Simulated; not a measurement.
**TiZn3: stress in a strained cell**

Aim: deform TiZn3 (equal xx and yy strain of -1 %) and compute stress, forces and field gradients with LAPW, PAW and all-electron datasets made for the crystal.

Program: an electronic-structure code. Level of theory: DFT LDA, scalar-relativistic. These are calculated values, not measurements.

### 1 The system as given

The structure is cubic, space group Pm-3m (No. 221). Conventional cell: a = 3.932 Å, b = 3.932 Å, c = 3.932 Å, α = 90.00°, β = 90.00°, γ = 90.00°. Around Ti (site symmetry m-3m) lie 12 Zn at 2.78 Å. Zn (site symmetry 4/mmm) is surrounded by 4 Ti at 2.78 Å and 8 Zn at 2.78 Å.

Coordinates:

```cif
data_structure
_symmetry_space_group_name_H-M 'P 1'
_symmetry_Int_Tables_number 1
_cell_length_a 3.9322
_cell_length_b 3.9322
_cell_length_c 3.9322
_cell_angle_alpha 90.000
_cell_angle_beta 90.000
_cell_angle_gamma 90.000
_cell_volume 60.80
loop_
_atom_site_label
_atom_site_type_symbol
_atom_site_fract_x
_atom_site_fract_y
_atom_site_fract_z
_atom_site_occupancy
Ti1 Ti 0.00000 0.00000 0.00000 1
Zn1 Zn 0.00000 0.50000 0.50000 1
Zn2 Zn 0.50000 0.00000 0.50000 1
Zn3 Zn 0.50000 0.50000 0.00000 1
```

Atoms are numbered in the order of the input: Ti1, Zn2, Zn3, Zn4.

### 2 The deformed structure

Space group Pm-3m before, P4/mmm after.

### 3 All-electron LAPW

Contents of input.yaml:

```yaml
crystal:
  lattice:
    - [3.892878, 0.0, 0.0]
    - [0.0, 3.892878, 0.0]
    - [0.0, 0.0, 3.9322]
  atoms:
    - { symbol: Ti, position: [0.0, 0.0, 0.0] }
    - { symbol: Zn, position: [0.0, 0.5, 0.5] }
    - { symbol: Zn, position: [0.5, 0.0, 0.5] }
    - { symbol: Zn, position: [0.5, 0.5, 0.0] }
kpoints:
  mp_grid: { grid: [9, 9, 9] }
  band_path:
    path:
      - [0.0, 0.0, 0.0]
      - [0.0, 0.5, 0.0]
      - [0.5, 0.5, 0.0]
      - [0.0, 0.0, 0.0]
      - [0.0, 0.0, 0.5]
      - [0.0, 0.5, 0.5]
      - [0.5, 0.5, 0.5]
      - [0.0, 0.0, 0.5]
      - [0.0, 0.5, 0.0]
    npoints: 5
scf:
  occupations: { method: fermi_dirac, width: 0.05 }
hamiltonian:
  xc: lda
  pseudopotentials: { kind: all_electron, lapw: { basis_error: 0.001 } }
output:
  forces: true
  stress: true
  eigenvalues: true
```

Launch:

```
$ dft run input.yaml --threads 1 --pin off --max-ram 4096MiB --backend cpu --events-out ev --progress --plain --runs-dir out
```

The log of the run, cut to the lines that bear on the results:

```text
LAPW: plane waves up to 8.027 Å⁻¹, error target 1.0e-3 eV per atom; small_component_spin mean_spin; Ti in spheres of 1.376 Å, 12 of its electrons in bands, Dirac shells []; Zn in spheres of 1.376 Å, 20 of its electrons in bands, Dirac shells []
[...]
Pseudopotentials: kind: all_electron
Pseudopotential: Ti, LAPW, valence charge 12, Koelling and Harmon's equation, gaussian nucleus
Pseudopotential: Zn, LAPW, valence charge 20, Koelling and Harmon's equation, gaussian nucleus
Functional definition: SPW92
[...]
Crystal: 4 atoms, lattice volume = 59.591 Å³
Basis set: ecut = 245.50717088645757 eV, 495 PW (Γ), exchange–correlation at level 2
Bands: 44, of which v1, the nominal top of the filled ones, is band 36 counted from 1 (35 counted from 0)
Symmetry: 16 space group operations
Space group: P4/mmm (ITA 123), of the structure as read, at distance tolerance 3.9e-5 Å
k-points: 75 of 729
[...]
SCF iter   1: F=—  HF=-169587.115703 eV  |F-HF|=—  |Δ(HF+E_count)|=         —  Δρ=3.07e-2  dr2=1.49e0  ethr=2.07e-3  ⟨swp⟩=2.0  Hψ=21222  notcnv=0
[...]
the basis was enlarged: its passes take 95.5 KiB over the memory plan, 1 of 1 planned eigensolver slots
[...]
SCF iter  11: F=-169585.959962 eV  HF=-169585.959963 eV  |F-HF|=5.58e-8  |Δ(HF+E_count)|=   5.38e-8  Δρ=7.49e-6  dr2=5.73e-8  ethr=1.05e-9  ⟨swp⟩=2.0  Hψ=9633  notcnv=0
[...]
NSCF: frozen V_eff on 41 k-points
SCF converged after 11 iterations
Free energy (F): -169585.959962 eV
[...]
E sigma→0 (E₀):  -169585.946163 eV
Entropy (-TS):   -0.027599 eV (-6.900 meV/atom)
Fermi energy:    13.895435 eV
[...]
--- Forces (eV/Å), atoms counted from 1 ---
  atom   1  Ti     0.00000000     0.00000000     0.00000000
  atom   2  Zn    -0.00000000     0.00000000     0.00000000
  atom   3  Zn    -0.00000000    -0.00000000    -0.00000000
  atom   4  Zn     0.00000000    -0.00000000    -0.00000000
[...]
--- Stress (GPa, compression-positive) ---
       -8.177930       0.000000       0.000000
        0.000000      -8.177930       0.000000
        0.000000       0.000000      -8.383386
  P = ⅓ Tr σ = -8.2464 GPa (-82.464 kbar)
--- Band table (eV; the first three rows and the last of 75) ---
[...]
```

It took 57 s on 1 thread of Arm Neoverse V2, shared host; peak memory 0.64 GiB.

In short: pressure -8.25 GPa; no gap.

### 4 PAW on the default files

Contents of input.yaml:

```yaml
crystal:
  lattice:
    - [3.892878, 0.0, 0.0]
    - [0.0, 3.892878, 0.0]
    - [0.0, 0.0, 3.9322]
  atoms:
    - { symbol: Ti, position: [0.0, 0.0, 0.0] }
    - { symbol: Zn, position: [0.0, 0.5, 0.5] }
    - { symbol: Zn, position: [0.5, 0.0, 0.5] }
    - { symbol: Zn, position: [0.5, 0.5, 0.0] }
kpoints:
  mp_grid: { grid: [9, 9, 9] }
scf:
  occupations: { method: fermi_dirac, width: 0.05 }
hamiltonian:
  xc: lda
  pseudopotentials: { kind: paw }
output:
  forces: true
  stress: true
  eigenvalues: true
  efg: { contact_densities: true }
```

Launch:

```
$ dft run input.yaml --threads 1 --pin off --max-ram 4096MiB --backend cpu --events-out ev --progress --plain --runs-dir out
```

The log of the run, cut to the lines that bear on the results:

```text
[...]
Pseudopotentials: kind: paw
Pseudopotential: Ti, paw, valence charge 12, recommended cutoff 420 eV (normal)
Pseudopotential: Zn, paw, valence charge 12, recommended cutoff 420 eV (normal)
[... 1 set-up line as earlier in the session ...]
[...]
Crystal: 4 atoms, lattice volume = 59.591 Å³
Basis set: ecut = 420 eV, 1189 PW (Γ)
Bands: 29, of which v1, the nominal top of the filled ones, is band 24 counted from 1 (23 counted from 0)
[... 2 set-up lines as earlier in the session ...]
k-points: 75 of 729
[...]
SCF iter   1: F=—  HF=-12189.903612 eV  |F-HF|=—  |Δ(HF+E_count)|=         —  Δρ=1.30e-2  dr2=1.52e-1  ethr=1.77e-3  ⟨swp⟩=6.0  Hψ=9726  notcnv=0
[...]
SCF iter   8: F=-12189.878796 eV  HF=-12189.878796 eV  |F-HF|=1.25e-7  |Δ(HF+E_count)|=   5.75e-8  Δρ=1.44e-5  dr2=7.19e-8  ethr=2.08e-10  ⟨swp⟩=6.1  Hψ=9730  notcnv=0
[...]
--- Stress (GPa, compression-positive) ---
       -8.168970       0.000000       0.000000
        0.000000      -8.168970      -0.000000
        0.000000      -0.000000      -8.374904
  P = ⅓ Tr σ = -8.2376 GPa (-82.376 kbar)
--- PAW observables at the nuclei: V_zz in 10²¹ V/m², potentials from the cell's mean, atoms counted from 1 ---
  atom   1  Ti V_zz =    +0.144424   η = 0.0000   by run symmetry: allowed
            electrostatic potential = -2531.198724 V   contact ρ = 56415.498303 e/Å³
  atom   2  Zn V_zz =    +4.210643   η = 0.0929   by run symmetry: allowed
            electrostatic potential = -3947.327469 V   contact ρ = 165760.483564 e/Å³
  atom   3  Zn V_zz =    +4.210643   η = 0.0929   by run symmetry: allowed
            electrostatic potential = -3947.327469 V   contact ρ = 165760.483564 e/Å³
  atom   4  Zn V_zz =    +3.909298   η = 0.0000   by run symmetry: allowed
            electrostatic potential = -3947.330342 V   contact ρ = 165760.656311 e/Å³
--- Band table (eV; the first three rows and the last of 75) ---
[... band rows left out ...]
[...]
```

It took 7.9 s on 1 thread of Arm Neoverse V2, shared host; peak memory 0.43 GiB.

Read from it: pressure -8.24 GPa; no gap; Vzz Ti1 0.14 (η = 0.00), Zn2 4.21 (η = 0.09), Zn4 3.91 (η = 0.00) (10²¹ V/m²).

### 5 All-electron PAW on datasets made for the crystal

input.yaml: that of step 4 with these lines changed.

```diff
@@ -16,3 +16,3 @@
   xc: lda
-  pseudopotentials: { kind: paw }
+  pseudopotentials: { kind: all_electron, datasets: crystal }
 output:
```

Launch:

```
$ dft run input.yaml --threads 1 --pin off --max-ram 4096MiB --backend cpu --events-out ev --progress --plain --runs-dir out
```

The log of the run, cut to the lines that bear on the results:

```text
[...]
band count auto-derived: 25 (N_el = 40.0; filled up to band 20; 24 by the electrons, moments and atoms)
[...]
[... 1 set-up line as earlier in the session ...]
Pseudopotential: Ti, paw, valence charge 12, recommended cutoff 260 eV (normal), Koelling and Harmon's equation, gaussian nucleus
Pseudopotential: Zn, paw, valence charge 12, recommended cutoff 260 eV (normal), Koelling and Harmon's equation, gaussian nucleus
[... 1 set-up line as earlier in the session ...]
[...]
Crystal: 4 atoms, lattice volume = 59.591 Å³
Basis set: ecut = 260 eV, 587 PW (Γ)
Bands: 25, of which v1, the nominal top of the filled ones, is band 20 counted from 1 (19 counted from 0)
[... 2 set-up lines as earlier in the session ...]
k-points: 75 of 729
[...]
        0.000000      -8.176228       0.000000
        0.000000       0.000000      -8.382000
  P = ⅓ Tr σ = -8.2448 GPa (-82.448 kbar)
  It holds what live shells' own plane waves past their cutoff add
--- PAW observables at the nuclei: V_zz in 10²¹ V/m², potentials from the cell's mean, atoms counted from 1 ---
  atom   1  Ti V_zz =    +0.141225   η = 0.0000   by run symmetry: allowed
            electrostatic potential = -2528.182963 V   contact ρ = 56462.037267 e/Å³
  atom   2  Zn V_zz =    +4.196758   η = 0.0975   by run symmetry: allowed
            electrostatic potential = -3944.009017 V   contact ρ = 165829.060219 e/Å³
  atom   3  Zn V_zz =    +4.196758   η = 0.0975   by run symmetry: allowed
            electrostatic potential = -3944.009017 V   contact ρ = 165829.060219 e/Å³
  atom   4  Zn V_zz =    +3.879369   η = 0.0000   by run symmetry: allowed
            electrostatic potential = -3944.017328 V   contact ρ = 165829.226370 e/Å³
--- Band table (eV; the first three rows and the last of 75) ---
[... band rows left out ...]
[...]
```

Run time: 17 s. Hardware: 1 thread of Arm Neoverse V2, shared host; peak memory 0.69 GiB.

This run gives: pressure -8.24 GPa; no gap; Vzz Ti1 0.14 (η = 0.00), Zn2 4.20 (η = 0.10), Zn4 3.88 (η = 0.00) (10²¹ V/m²).

### 6 Side by side

Stress (GPa, compression positive):

```csv
method,xx,yy,zz,yz,xz,xy
LAPW,-8.18,-8.18,-8.38,0.00,0.00,0.00
PAW,-8.17,-8.17,-8.37,0.00,0.00,0.00
crystal datasets,-8.18,-8.18,-8.38,0.00,0.00,0.00
```

```
          method  pressure (GPa)  Vzz Ti1 (10²¹ V/m²)  Vzz Zn2 (10²¹ V/m²)  Vzz Zn4 (10²¹ V/m²)  SCF cycles, all passes
            LAPW           -8.25                    –                    –                    –                      11
             PAW           -8.24                 0.14                 4.21                 3.91                       8
crystal datasets           -8.24                 0.14                 4.20                 3.88                      11
```

### 7 Outcome

| quantity | value |
| --- | --- |
| pressure | LAPW -8.25, PAW -8.24, crystal datasets -8.24 GPa |
| largest shear or deviatoric stress (LAPW) | 0.14 GPa |

What this shows: The largest part of the stress beyond the pressure is 0.14 GPa in size, in the zz component; the atoms are carried along and not relaxed. No run of the undeformed cell stands beside it, so the pressure holds what the given cell had before the change. PAW: stress within 0.01 GPa of LAPW. Crystal datasets: stress within 0.01 GPa of LAPW.
